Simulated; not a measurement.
# C6H16Cl2HfN2: one molecule under many settings, part 2 of 2

Gaussian basis; the settings change from run to run. Earlier steps stand in the parts before.

### 7 B2GP-PLYP/def2-TZVPP

The input, in.yaml:

```yaml
crystal:
  periodic: [false, false, false]
  atoms:
    - {symbol: C, position_ang: [-1.131402, -2.006220, -0.077062]}
    - {symbol: C, position_ang: [-2.285168, -1.053959, 0.169689]}
    - {symbol: C, position_ang: [-2.537259, -0.868685, 1.659621]}
    - {symbol: N, position_ang: [-2.052541, 0.224519, -0.486155]}
    - {symbol: Hf, position_ang: [-0.655334, 1.218747, -1.539487]}
    - {symbol: Cl, position_ang: [-0.781245, 3.487115, -0.854596]}
    - {symbol: Cl, position_ang: [-1.085751, 0.946100, -3.849318]}
    - {symbol: N, position_ang: [1.132385, 0.349225, -1.239969]}
    - {symbol: C, position_ang: [2.029707, 0.270240, -0.097798]}
    - {symbol: C, position_ang: [1.449085, 1.054219, 1.065692]}
    - {symbol: C, position_ang: [3.423058, 0.764667, -0.453621]}
    - {symbol: H, position_ang: [-0.206874, -1.621276, 0.360141]}
    - {symbol: H, position_ang: [-0.964338, -2.154859, -1.146449]}
    - {symbol: H, position_ang: [-1.341706, -2.978729, 0.372639]}
    - {symbol: H, position_ang: [-3.185899, -1.506161, -0.270524]}
    - {symbol: H, position_ang: [-3.373937, -0.187834, 1.835733]}
    - {symbol: H, position_ang: [-1.653313, -0.447740, 2.146352]}
    - {symbol: H, position_ang: [-2.773368, -1.822550, 2.138444]}
    - {symbol: H, position_ang: [-2.877889, 0.811231, -0.369612]}
    - {symbol: H, position_ang: [1.522567, -0.139287, -2.040636]}
    - {symbol: H, position_ang: [2.111929, -0.782862, 0.212866]}
    - {symbol: H, position_ang: [0.444935, 0.701436, 1.321980]}
    - {symbol: H, position_ang: [2.072944, 0.948406, 1.955001]}
    - {symbol: H, position_ang: [1.388203, 2.119464, 0.823370]}
    - {symbol: H, position_ang: [3.387486, 1.817259, -0.746128]}
    - {symbol: H, position_ang: [3.841557, 0.194413, -1.287037]}
    - {symbol: H, position_ang: [4.102145, 0.663111, 0.396855]}
basis:
  gaussian: {orbitals: def2-TZVPP}
hamiltonian: {xc: {name: B2GP-PLYP}}
output: {forces: true}
```

Command:

```
$ dft run in.yaml --threads 11 --pin off --events-out ev --progress --plain --max-ram 174080MiB --backend cuda --devices 0, --max-vram 75GiB
```

Standard output, shortened:

```text
Functional definition: B2GP-PLYP
  name "B2GP-PLYP"
  cite "Karton, Tarnopolsky, Lamère, Schatz & Martin, J. Phys. Chem. A 112, 12868 (2008) doi:10.1021/jp801805p"
  cite "Becke, Phys. Rev. A 38, 3098 (1988) doi:10.1103/PhysRevA.38.3098"
  cite "Lee, Yang & Parr, Phys. Rev. B 37, 785 (1988) doi:10.1103/PhysRevB.37.785"
[...]
3602 factors; integrals over basis functions are off by at most 1.2e-3 eV
[...]
mean field -35779.13984907 eV, -1314.8591374814 hartree, gradient 4.1e-6 eV, S^2 0.000000; 0 other end points of the search recorded, 0 dependent functions left out
18 core orbitals not correlated: weight in the atoms' cores, before any rotation towards them, 1.000 or more for the frozen orbitals, at most 0.000 for the correlated occupied ones
reference -35779.14005809 eV, -1314.8591451625 hartree; 38, 38 occupied and 556, 556 virtual orbitals, 3602 factors
[...]
Atom 17 at    -2.773368    -1.822550     2.138444 Å, force     0.031502     0.123961    -0.066773 eV/Å
Atom 18 at    -2.877889     0.811231    -0.369612 Å, force     0.049756    -0.018935    -0.010746 eV/Å
Atom 19 at     1.522567    -0.139287    -2.040636 Å, force    -0.023189     0.033430     0.035509 eV/Å
Atom 20 at     2.111929    -0.782862     0.212866 Å, force    -0.005046     0.168504    -0.047464 eV/Å
Atom 21 at     0.444935     0.701436     1.321980 Å, force     0.150180     0.053306    -0.035566 eV/Å
Atom 22 at     2.072944     0.948406     1.955001 Å, force    -0.076371     0.008669    -0.118467 eV/Å
Atom 23 at     1.388203     2.119464     0.823370 Å, force     0.011001    -0.153601     0.032255 eV/Å
Atom 24 at     3.387486     1.817259    -0.746128 Å, force     0.002825    -0.145313     0.040446 eV/Å
Atom 25 at     3.841557     0.194413    -1.287037 Å, force    -0.065555     0.076348     0.113103 eV/Å
Atom 26 at     4.102145     0.663111     0.396855 Å, force    -0.092677     0.012074    -0.110145 eV/Å
Dipole moment:     0.190199    -0.563731     0.505212 e Å
```

Wall time 17 s (1 × H100 with 11 threads of AMD EPYC 7R13, shared host); peak host memory 5.5 GiB.

Largest force 0.368 eV/Å, dipole 3.75 D.

### 8 revPBE/def2-SVPD

Options: D3(BJ) with three-body dispersion.

Changes to in.yaml since step 7:

```diff
@@ -31,4 +31,4 @@
 basis:
-  gaussian: {orbitals: def2-TZVPP}
-hamiltonian: {xc: {name: B2GP-PLYP}}
+  gaussian: {orbitals: def2-SVPD}
+hamiltonian: {xc: {name: revPBE}, dispersion: d3bjatm}
 output: {forces: true}
```

The command is unchanged.

Standard output, shortened:

```text
Functional definition: revPBE
  name "revPBE"
  cite "Zhang & Yang, Phys. Rev. Lett. 80, 890 (1998) doi:10.1103/PhysRevLett.80.890"
  cite "Perdew, Burke & Ernzerhof, Phys. Rev. Lett. 77, 3865 (1996) doi:10.1103/PhysRevLett.77.3865"
[...]
3260 factors; their error is unknown
[...]
mean field -35801.99499600 eV, -1315.6990486391 hartree, gradient 1.5e-5 eV, S^2 0.000000; 0 other end points of the search recorded, 0 dependent functions left out
[...]
reference -35801.99509269 eV, -1315.6990521926 hartree; 56, 56 occupied and 321, 321 virtual orbitals, 3260 factors
Total energy: -35803.91527286 eV, -1315.7696175123 hartree
Atom 0 at    -1.131402    -2.006220    -0.077062 Å, force     0.055011    -0.068546    -0.051446 eV/Å
Atom 1 at    -2.285168    -1.053959     0.169689 Å, force     0.114066    -0.009815     0.067782 eV/Å
[...]
Atom 17 at    -2.773368    -1.822550     2.138444 Å, force    -0.103263    -0.419976     0.215292 eV/Å
Atom 18 at    -2.877889     0.811231    -0.369612 Å, force    -0.380421     0.326380     0.017598 eV/Å
Atom 19 at     1.522567    -0.139287    -2.040636 Å, force     0.147566    -0.243765    -0.435011 eV/Å
Atom 20 at     2.111929    -0.782862     0.212866 Å, force     0.028735    -0.451266     0.125958 eV/Å
Atom 21 at     0.444935     0.701436     1.321980 Å, force    -0.393182    -0.133244     0.108102 eV/Å
Atom 22 at     2.072944     0.948406     1.955001 Å, force     0.262792    -0.047026     0.380294 eV/Å
Atom 23 at     1.388203     2.119464     0.823370 Å, force    -0.026000     0.426653    -0.096828 eV/Å
Atom 24 at     3.387486     1.817259    -0.746128 Å, force    -0.018391     0.449730    -0.123286 eV/Å
Atom 25 at     3.841557     0.194413    -1.287037 Å, force     0.185560    -0.247623    -0.358931 eV/Å
Atom 26 at     4.102145     0.663111     0.396855 Å, force     0.297055    -0.045783     0.371965 eV/Å
Dipole moment:     0.200533    -0.595416     0.532013 e Å
```

It took 9 s on 1 × H100 with 11 threads of AMD EPYC 7R13, shared host.

Largest force 0.520 eV/Å, dipole 3.95 D.

### 9 r2SCANh/ANO-RCC-VTZP

This run has the search for lower states set to light.

Changes to in.yaml since step 8:

```diff
@@ -31,4 +31,5 @@
 basis:
-  gaussian: {orbitals: def2-SVPD}
-hamiltonian: {xc: {name: revPBE}, dispersion: d3bjatm}
+  gaussian: {orbitals: ANO-RCC-VTZP}
+hamiltonian: {xc: {name: r2SCANh}}
+scf: {lower_state_search: light}
 output: {forces: true}
```

The command is unchanged.

Standard output:

```text
Functional definition: r2SCANh
  name "r2SCANh"
  cite "Bursch, Neugebauer, Ehlert & Grimme, J. Chem. Phys. 156, 134105 (2022) doi:10.1063/5.0086040"
  cite "Furness, Kaplan, Ning, Perdew & Sun, J. Phys. Chem. Lett. 11, 8208 (2020) doi:10.1021/acs.jpclett.0c02405"
  cite "Furness, Kaplan, Ning, Perdew & Sun, J. Phys. Chem. Lett. 11, 9248 (2020) doi:10.1021/acs.jpclett.0c03077"
  parent r2scan
  parameter a = 0.1
  parameter k0 = 0.174
  parameter k1 = 0.065
  parameter a1 = 4.9479
  exchange = (1 - a)*r2scan_x(k0 = k0, k1 = k1, a1 = a1) + a*exact_x
  correlation = r2scan_c
4432 factors; their error is unknown
mean field evaluation 1: about -444916.4589 eV, gradient 1.3e2 eV
mean field evaluation 2: about -444752.8101 eV, gradient 3.3e2 eV
mean field evaluation 4: about -444945.6779 eV, gradient 3.0e1 eV
mean field evaluation 8: about -444946.5473 eV, gradient 3.5e-1 eV
mean field evaluation 16: about -444946.8613 eV, gradient 7.5e-3 eV
mean field -444946.86126607 eV, -16351.4955557133 hartree, gradient 1.8e-5 eV, S^2 0.000000; 0 other end points of the search recorded, 0 dependent functions left out
the calculation of the forces begins
reference -444946.86129611 eV, -16351.4955568173 hartree; 86, 86 occupied and 550, 550 virtual orbitals, 4432 factors
Total energy: -444946.86129611 eV, -16351.4955568173 hartree
Relativity: scalar
Atom 0 at    -1.131402    -2.006220    -0.077062 Å, force     0.096694    -0.091258    -0.018863 eV/Å
Atom 1 at    -2.285168    -1.053959     0.169689 Å, force    -0.108124    -0.157289    -0.007926 eV/Å
Atom 2 at    -2.537259    -0.868685     1.659621 Å, force    -0.031602     0.022360     0.146395 eV/Å
Atom 3 at    -2.052541     0.224519    -0.486155 Å, force     0.299877     0.351142    -0.274080 eV/Å
Atom 4 at    -0.655334     1.218747    -1.539487 Å, force     0.019419    -0.149577     0.083345 eV/Å
Atom 5 at    -0.781245     3.487115    -0.854596 Å, force     0.011076    -0.321014    -0.107185 eV/Å
Atom 6 at    -1.085751     0.946100    -3.849318 Å, force     0.067215     0.044861     0.332920 eV/Å
Atom 7 at     1.132385     0.349225    -1.239969 Å, force    -0.458020     0.193439    -0.207935 eV/Å
Atom 8 at     2.029707     0.270240    -0.097798 Å, force     0.067570    -0.117833     0.133478 eV/Å
Atom 9 at     1.449085     1.054219     1.065692 Å, force    -0.044562     0.079618     0.107374 eV/Å
Atom 10 at     3.423058     0.764667    -0.453621 Å, force     0.132394     0.046999    -0.041952 eV/Å
Atom 11 at    -0.206874    -1.621276     0.360141 Å, force    -0.078432    -0.017277    -0.030682 eV/Å
Atom 12 at    -0.964338    -2.154859    -1.146449 Å, force    -0.013049     0.020838     0.082114 eV/Å
Atom 13 at    -1.341706    -2.978729     0.372639 Å, force     0.011896     0.086281    -0.034133 eV/Å
Atom 14 at    -3.185899    -1.506161    -0.270524 Å, force     0.054955     0.036821     0.027805 eV/Å
Atom 15 at    -3.373937    -0.187834     1.835733 Å, force     0.070070    -0.054343    -0.017709 eV/Å
Atom 16 at    -1.653313    -0.447740     2.146352 Å, force    -0.071152    -0.036407    -0.045063 eV/Å
Atom 17 at    -2.773368    -1.822550     2.138444 Å, force     0.021429     0.076194    -0.046692 eV/Å
Atom 18 at    -2.877889     0.811231    -0.369612 Å, force     0.043392    -0.020939    -0.008749 eV/Å
Atom 19 at     1.522567    -0.139287    -2.040636 Å, force    -0.026706     0.031671     0.034348 eV/Å
Atom 20 at     2.111929    -0.782862     0.212866 Å, force    -0.001231     0.063793    -0.027791 eV/Å
Atom 21 at     0.444935     0.701436     1.321980 Å, force     0.079382     0.028299    -0.034100 eV/Å
Atom 22 at     2.072944     0.948406     1.955001 Å, force    -0.046855     0.005943    -0.077883 eV/Å
Atom 23 at     1.388203     2.119464     0.823370 Å, force     0.010068    -0.091009     0.007268 eV/Å
Atom 24 at     3.387486     1.817259    -0.746128 Å, force    -0.003518    -0.085541     0.024692 eV/Å
Atom 25 at     3.841557     0.194413    -1.287037 Å, force    -0.038372     0.047353     0.067656 eV/Å
Atom 26 at     4.102145     0.663111     0.396855 Å, force    -0.063814     0.006874    -0.066652 eV/Å
Dipole moment:     0.198961    -0.576297     0.520366 e Å
```

Run time: 24 s. Hardware: 1 × H100 with 11 threads of AMD EPYC 7R13, shared host; peak host memory 3.1 GiB.

Largest force 0.539 eV/Å, dipole 3.85 D.

### 10 revPBE/def2-TZVPP

Set apart from the defaults: unrestricted orbitals, D3(BJ) with three-body dispersion, the search for lower states set to light.

Changes to in.yaml since step 9:

```diff
@@ -31,4 +31,5 @@
 basis:
-  gaussian: {orbitals: ANO-RCC-VTZP}
-hamiltonian: {xc: {name: r2SCANh}}
+  gaussian: {orbitals: def2-TZVPP}
+magnetization: {spin_polarized: true, initial_magnetization: 0}
+hamiltonian: {xc: {name: revPBE}, dispersion: d3bjatm}
 scf: {lower_state_search: light}
```

Same command.

Standard output, shortened:

```text
Functional definition: revPBE
  name "revPBE"
  cite "Zhang & Yang, Phys. Rev. Lett. 80, 890 (1998) doi:10.1103/PhysRevLett.80.890"
  cite "Perdew, Burke & Ernzerhof, Phys. Rev. Lett. 77, 3865 (1996) doi:10.1103/PhysRevLett.77.3865"
[...]
3280 factors; their error is unknown
[...]
mean field -35820.39592928 eV, -1316.3752704646 hartree, gradient 5.2e-5 eV, S^2 0.000000; 0 other end points of the search recorded, 0 dependent functions left out
[...]
reference -35820.39601651 eV, -1316.3752736703 hartree; 56, 56 occupied and 556, 556 virtual orbitals, 3280 factors
Total energy: -35822.31619668 eV, -1316.4458389900 hartree
Atom 0 at    -1.131402    -2.006220    -0.077062 Å, force     0.163115    -0.141749    -0.037458 eV/Å
Atom 1 at    -2.285168    -1.053959     0.169689 Å, force    -0.109090    -0.120349    -0.008015 eV/Å
[...]
Atom 17 at    -2.773368    -1.822550     2.138444 Å, force    -0.050466    -0.197841     0.109532 eV/Å
Atom 18 at    -2.877889     0.811231    -0.369612 Å, force    -0.269331     0.196267     0.032209 eV/Å
Atom 19 at     1.522567    -0.139287    -2.040636 Å, force     0.122107    -0.168065    -0.266421 eV/Å
Atom 20 at     2.111929    -0.782862     0.212866 Å, force     0.022457    -0.225922     0.068371 eV/Å
Atom 21 at     0.444935     0.701436     1.321980 Å, force    -0.180673    -0.054320     0.045997 eV/Å
Atom 22 at     2.072944     0.948406     1.955001 Å, force     0.129110    -0.022149     0.184180 eV/Å
Atom 23 at     1.388203     2.119464     0.823370 Å, force    -0.014074     0.191415    -0.041309 eV/Å
Atom 24 at     3.387486     1.817259    -0.746128 Å, force    -0.005031     0.211927    -0.059553 eV/Å
Atom 25 at     3.841557     0.194413    -1.287037 Å, force     0.092552    -0.116044    -0.176765 eV/Å
Atom 26 at     4.102145     0.663111     0.396855 Å, force     0.149783    -0.016957     0.175761 eV/Å
Dipole moment:     0.185290    -0.551720     0.488328 e Å
```

It took 10 s on 1 × H100 with 11 threads of AMD EPYC 7R13, shared host.

Largest force 0.338 eV/Å, dipole 3.65 D, ⟨S²⟩ 0.000.

### 11 The runs in one table

| level | charge | multiplicity | geometry | functions | energy (eV) | time |
| --- | --- | --- | --- | --- | --- | --- |
| r2SCAN/def2-SVPD | 0 | 1 | scaled | 377 | -35790.053 | 12 s |
| revPBE/def2-TZVP | 0 | 1 | relaxed | 458 | -35822.074 | 9.5 s |
| SVWN5/def2-SVPD | 0 | 1 | scaled | 377 | -35632.435 | 9.5 s |
| r2SCAN50/def2-mTZVP | 0 | 1 | shaken | 280 | -35795.032 | 11 s |
| wB97X/def2-SVPD | 0 | 1 | shaken | 377 | -35805.933 | 9.5 s |
| B2GP-PLYP/def2-TZVPP | 0 | 1 | relaxed | 612 | -35803.803 | 17 s |
| revPBE/def2-SVPD | 0 | 1 | relaxed | 377 | -35803.915 | 9 s |
| r2SCANh/ANO-RCC-VTZP | 0 | 1 | relaxed | 636 | -444946.861 | 24 s |
| revPBE/def2-TZVPP | 0 | 1 | relaxed | 612 | -35822.316 | 10 s |

### 12 Outcome

This closing draws on all 2 parts.

```
                                         quantity                       value
                                             runs                           9
                                         quickest       revPBE/def2-SVPD, 9 s
                                          slowest  r2SCANh/ANO-RCC-VTZP, 24 s
spread of total energies, same state and geometry                 409143.1 eV
                  dipole, same state and geometry              3.65 to 3.95 D
```

In words: r2SCANh/ANO-RCC-VTZP took 3 times as long as revPBE/def2-SVPD. The jobs differ in tasks and options as well as level. Total energies at one charge and spin differ by 409143 eV between levels, so only differences within one level mean anything. Some of these runs are scalar-relativistic and others not, which shifts the totals of all-electron atoms past neon by eV; core potentials, where a basis has them, take the core out of the total altogether. At the PBE0-D4/def2-TZVP geometry and in the same state, runs without warnings or point charges leave forces up to 0.54 eV/Å (r2SCANh/ANO-RCC-VTZP), against 23.6 eV/Å where the atoms were moved. At that geometry and state the dipole changes by 8 % between the lowest and highest value.
